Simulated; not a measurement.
# CH₄BFO: a short trajectory

What does CH₄BFO do in its first 15 fs with a Langevin thermostat, with the temperature set to 500 K?

Program: an electronic-structure code, Gaussian basis. Level of theory: r2SCAN/6-31G* with D4 dispersion. These are calculated values, not measurements.

1 further run of the same task is left out (it didn't finish).

### 1 Structure used throughout

The geometry comes from an earlier relaxation with PBE0-D4 in a triple-zeta def2 set; it is a stationary point, not always the lowest conformer.

SMILES `BOCF`, 8 atoms, charge 0, spin multiplicity 1.

Atoms are counted from 1 here; the program's logs count them from 0.

Bond lengths: B1–O2 1.350 Å, B1–H5 1.201 Å, B1–H6 1.193 Å, O2–C3 1.389 Å, C3–F4 1.363 Å, C3–H7 1.095 Å, C3–H8 1.092 Å. Angles: O2–B1–H5 119.7°, O2–B1–H6 116.8°, H5–B1–H6 123.5°, B1–O2–C3 121.2°, O2–C3–F4 108.8°, O2–C3–H7 111.1°, O2–C3–H8 108.4°, F4–C3–H7 108.1°, F4–C3–H8 108.1°, H7–C3–H8 112.2°.

### 2 The run

Input file in.yaml:

```yaml
crystal:
  periodic: [false, false, false]
  atoms:
    - {symbol: B, position_ang: [-0.895606, 0.807452, 0.575661]}
    - {symbol: O, position_ang: [0.208753, 0.042087, 0.704346]}
    - {symbol: C, position_ang: [0.779096, -0.589925, -0.392857]}
    - {symbol: F, position_ang: [0.424820, -1.906086, -0.375825]}
    - {symbol: H, position_ang: [-1.369856, 0.988780, -0.512449]}
    - {symbol: H, position_ang: [-1.341009, 1.283194, 1.575408]}
    - {symbol: H, position_ang: [0.420494, -0.152564, -1.330534]}
    - {symbol: H, position_ang: [1.865506, -0.530039, -0.299548]}
basis:
  gaussian: {orbitals: "6-31G*"}
magnetization: {spin_polarized: true, initial_magnetization: 0}
hamiltonian: {xc: {name: r2SCAN}, dispersion: d4}
md: {timestep: 0.5 fs, n_steps: 30, ensemble: nvt_langevin, temperature: 500, initial_velocities: maxwell_boltzmann, friction: 0.01, seed: 576}
```

Launch:

```sh
$ dft run in.yaml --threads 2 --pin off --events-out ev --progress --plain --max-ram 4352MiB
```

The log of the run:

```text
Functional definition: r2SCAN
  name "r2SCAN"
  cite "Furness, Kaplan, Ning, Perdew & Sun, J. Phys. Chem. Lett. 11, 8208 (2020) doi:10.1021/acs.jpclett.0c02405"
  cite "Furness, Kaplan, Ning, Perdew & Sun, J. Phys. Chem. Lett. 11, 9248 (2020) doi:10.1021/acs.jpclett.0c03077"
  parent r2scan
  parameter k0 = 0.174
  parameter k1 = 0.065
  parameter a1 = 4.9479
  exchange = r2scan_x(k0 = k0, k1 = k1, a1 = a1)
  correlation = r2scan_c
751 factors; their error is unknown
mean field evaluation 1: about -6536.7734 eV, gradient 2.7e1 eV
mean field evaluation 2: about -6532.1135 eV, gradient 4.5e1 eV
mean field evaluation 4: about -6539.2561 eV, gradient 2.0e0 eV
mean field evaluation 8: about -6539.2745 eV, gradient 4.7e-2 eV
mean field evaluation 16: about -6539.2181 eV, gradient 2.6e-5 eV
mean field -6539.21814335 eV, -240.3118343267 hartree, gradient 2.6e-5 eV, S^2 0.000000; 0 other end points of the search recorded, 0 dependent functions left out
the calculation of the forces begins
reference -6539.21814936 eV, -240.3118345478 hartree; 16, 16 occupied and 52, 52 virtual orbitals, 751 factors
md step     0: t =     0.00 fs  T =   437.5 K  F+E_penalty+E_count = -6539.24169245 eV  E_kin = 0.452410 eV  (29 SCF iters)
these checks for a lower state are left out or cut short: starts, cluster_reference, orbital_swaps, neighbouring_geometries, increment
751 factors; their error is unknown
mean field -6539.20685652 eV, -240.3114195433 hartree, gradient 1.8e-5 eV, S^2 0.000000; 0 other end points of the search recorded, 0 dependent functions left out
the calculation of the forces begins
reference -6539.20686253 eV, -240.3114197645 hartree; 16, 16 occupied and 52, 52 virtual orbitals, 751 factors
md step     1: t =     0.50 fs  T =   443.9 K  F+E_penalty+E_count = -6539.23040649 eV  E_kin = 0.458980 eV  (32 SCF iters)
these checks for a lower state are left out or cut short: starts, cluster_reference, orbital_swaps, neighbouring_geometries, increment
751 factors; their error is unknown
mean field -6539.17278341 eV, -240.3101673797 hartree, gradient 1.9e-5 eV, S^2 0.000000; 0 other end points of the search recorded, 0 dependent functions left out
the calculation of the forces begins
reference -6539.17278943 eV, -240.3101676011 hartree; 16, 16 occupied and 52, 52 virtual orbitals, 751 factors
md step     2: t =     1.00 fs  T =   411.1 K  F+E_penalty+E_count = -6539.19634027 eV  E_kin = 0.425091 eV  (32 SCF iters)
[... from here on, the SCF cycles and remarks between the steps are left out ...]
md step     3: t =     1.50 fs  T =   350.4 K  F+E_penalty+E_count = -6539.14786335 eV  E_kin = 0.362337 eV  (32 SCF iters)
md step     4: t =     2.00 fs  T =   304.3 K  F+E_penalty+E_count = -6539.09572614 eV  E_kin = 0.314673 eV  (32 SCF iters)
md step     5: t =     2.50 fs  T =   240.2 K  F+E_penalty+E_count = -6539.05194639 eV  E_kin = 0.248368 eV  (32 SCF iters)
md step     6: t =     3.00 fs  T =   210.3 K  F+E_penalty+E_count = -6539.02239618 eV  E_kin = 0.217510 eV  (32 SCF iters)
md step     7: t =     3.50 fs  T =   184.7 K  F+E_penalty+E_count = -6539.00994262 eV  E_kin = 0.190967 eV  (33 SCF iters)
md step     8: t =     4.00 fs  T =   182.4 K  F+E_penalty+E_count = -6539.01355894 eV  E_kin = 0.188628 eV  (33 SCF iters)
md step     9: t =     4.50 fs  T =   197.3 K  F+E_penalty+E_count = -6539.02862857 eV  E_kin = 0.203982 eV  (33 SCF iters)
md step    10: t =     5.00 fs  T =   241.3 K  F+E_penalty+E_count = -6539.05021238 eV  E_kin = 0.249507 eV  (33 SCF iters)
md step    11: t =     5.50 fs  T =   250.5 K  F+E_penalty+E_count = -6539.07018689 eV  E_kin = 0.259080 eV  (32 SCF iters)
md step    12: t =     6.00 fs  T =   266.4 K  F+E_penalty+E_count = -6539.08382788 eV  E_kin = 0.275468 eV  (32 SCF iters)
md step    13: t =     6.50 fs  T =   307.6 K  F+E_penalty+E_count = -6539.09114108 eV  E_kin = 0.318119 eV  (32 SCF iters)
md step    14: t =     7.00 fs  T =   327.8 K  F+E_penalty+E_count = -6539.08877388 eV  E_kin = 0.338986 eV  (32 SCF iters)
md step    15: t =     7.50 fs  T =   336.9 K  F+E_penalty+E_count = -6539.07320399 eV  E_kin = 0.348394 eV  (32 SCF iters)
md step    16: t =     8.00 fs  T =   307.5 K  F+E_penalty+E_count = -6539.04607312 eV  E_kin = 0.317946 eV  (32 SCF iters)
md step    17: t =     8.50 fs  T =   257.7 K  F+E_penalty+E_count = -6539.01197437 eV  E_kin = 0.266479 eV  (32 SCF iters)
md step    18: t =     9.00 fs  T =   238.4 K  F+E_penalty+E_count = -6538.98225940 eV  E_kin = 0.246500 eV  (30 SCF iters)
md step    19: t =     9.50 fs  T =   224.6 K  F+E_penalty+E_count = -6538.96758877 eV  E_kin = 0.232256 eV  (32 SCF iters)
md step    20: t =    10.00 fs  T =   229.5 K  F+E_penalty+E_count = -6538.97211842 eV  E_kin = 0.237371 eV  (32 SCF iters)
md step    21: t =    10.50 fs  T =   262.8 K  F+E_penalty+E_count = -6538.99509742 eV  E_kin = 0.271760 eV  (32 SCF iters)
md step    22: t =    11.00 fs  T =   306.7 K  F+E_penalty+E_count = -6539.02736579 eV  E_kin = 0.317152 eV  (32 SCF iters)
md step    23: t =    11.50 fs  T =   304.0 K  F+E_penalty+E_count = -6539.05656643 eV  E_kin = 0.314324 eV  (32 SCF iters)
md step    24: t =    12.00 fs  T =   321.9 K  F+E_penalty+E_count = -6539.07668026 eV  E_kin = 0.332901 eV  (32 SCF iters)
md step    25: t =    12.50 fs  T =   321.7 K  F+E_penalty+E_count = -6539.08007015 eV  E_kin = 0.332618 eV  (32 SCF iters)
md step    26: t =    13.00 fs  T =   282.7 K  F+E_penalty+E_count = -6539.06364169 eV  E_kin = 0.292283 eV  (32 SCF iters)
md step    27: t =    13.50 fs  T =   286.6 K  F+E_penalty+E_count = -6539.03130289 eV  E_kin = 0.296407 eV  (32 SCF iters)
md step    28: t =    14.00 fs  T =   235.8 K  F+E_penalty+E_count = -6538.98992817 eV  E_kin = 0.243830 eV  (33 SCF iters)
md step    29: t =    14.50 fs  T =   210.2 K  F+E_penalty+E_count = -6538.94885949 eV  E_kin = 0.217395 eV  (33 SCF iters)
these checks for a lower state are left out or cut short: starts, cluster_reference, orbital_swaps, neighbouring_geometries, increment
751 factors; their error is unknown
mean field -6538.89312193 eV, -240.2998900100 hartree, gradient 1.2e-5 eV, S^2 0.000000; 0 other end points of the search recorded, 0 dependent functions left out
the calculation of the forces begins
reference -6538.89312792 eV, -240.2998902302 hartree; 16, 16 occupied and 52, 52 virtual orbitals, 751 factors
751 factors; their error is unknown
mean field evaluation 256: about -6538.8931 eV, gradient 3.3e-2 eV
mean field -6538.89312193 eV, -240.2998900100 hartree, gradient 1.4e-5 eV, S^2 0.000000; 1 other end points of the search recorded, 0 dependent functions left out
the calculation of the forces begins
reference -6538.89312792 eV, -240.2998902302 hartree; 16, 16 occupied and 52, 52 virtual orbitals, 751 factors
md step    30: t =    15.00 fs  T =   190.3 K  F+E_penalty+E_count = -6538.91658866 eV  E_kin = 0.196786 eV  (31 SCF iters)
Total energy: -6538.91659465 eV, -240.3007526166 hartree
Atom 0 at    -0.909195     0.886375     0.586398 Å, force     0.442417    -0.049100    -3.347150 eV/Å
Atom 1 at     0.220096     0.162519     0.705693 Å, force     0.799190    -2.141777    -0.614559 eV/Å
Atom 2 at     0.763488    -0.624732    -0.420723 Å, force    -0.440720     0.719470     0.424145 eV/Å
Atom 3 at     0.482176    -1.982125    -0.385823 Å, force    -0.384890     1.077165     0.543967 eV/Å
Atom 4 at    -1.313770     1.155584    -0.598349 Å, force     0.185042    -0.420518     1.301238 eV/Å
Atom 5 at    -1.381274     1.314415     1.518406 Å, force    -0.750711     0.694163     1.632334 eV/Å
Atom 6 at     0.315523    -0.191598    -1.327696 Å, force     0.220319    -0.211821     0.000544 eV/Å
Atom 7 at     1.852648    -0.558435    -0.367947 Å, force    -0.070648     0.332418     0.059481 eV/Å
Dipole moment:     0.164511     0.123428    -0.206275 e Å
```

Run time: 82 s. Hardware: 2 threads of Arm Neoverse V1, shared host.

### 3 The trajectory

Every 2 steps, with energies from the start:

```
time (fs)  T (K)  potential (meV)  B1–H5 (Å)
      0.0    438              0.0      1.201
      1.0    411             45.4      1.252
      2.0    304            146.0      1.293
      3.0    210            219.3      1.316
      4.0    182            228.1      1.315
      5.0    241            191.5      1.292
      6.0    266            157.9      1.256
      7.0    328            152.9      1.207
      8.0    307            195.6      1.156
      9.0    238            259.4      1.121
     10.0    230            269.6      1.113
     11.0    307            214.3      1.133
     12.0    322            165.0      1.169
     13.0    283            178.0      1.214
     14.0    236            251.8      1.253
     15.0    190            325.1      1.281
```

Positions (Å) and forces (eV/Å) at 15.0 fs:

```xyz
8

B    -0.909    0.886    0.586    0.442   -0.049   -3.347
O     0.220    0.163    0.706    0.799   -2.142   -0.615
C     0.763   -0.625   -0.421   -0.441    0.719    0.424
F     0.482   -1.982   -0.386   -0.385    1.077    0.544
H    -1.314    1.156   -0.598    0.185   -0.421    1.301
H    -1.381    1.314    1.518   -0.751    0.694    1.632
H     0.316   -0.192   -1.328    0.220   -0.212    0.001
H     1.853   -0.558   -0.368   -0.071    0.332    0.059
```

### 4 What came out

| quantity | value |
| --- | --- |
| length | 30 steps of 0.5 fs |
| temperature, first and last frame | 438, 190 K |
| temperature, second half | mean 270 K, from 190 to 337 K |
| swing of the potential | 325 meV |
| range of B1–H5 | 1.113 to 1.319 Å |

From 438 K at the start the temperature swings between 182 and 444 K: with 8 atoms it has no steady value yet; starting near a minimum, about half of the kinetic energy flows into the potential. The first value differs from the one set because the log counts other degrees of freedom than the draw of velocities did. B1–H5 swings most, by 0.21 Å; no bond breaks. A run of 15 fs gives no averages.
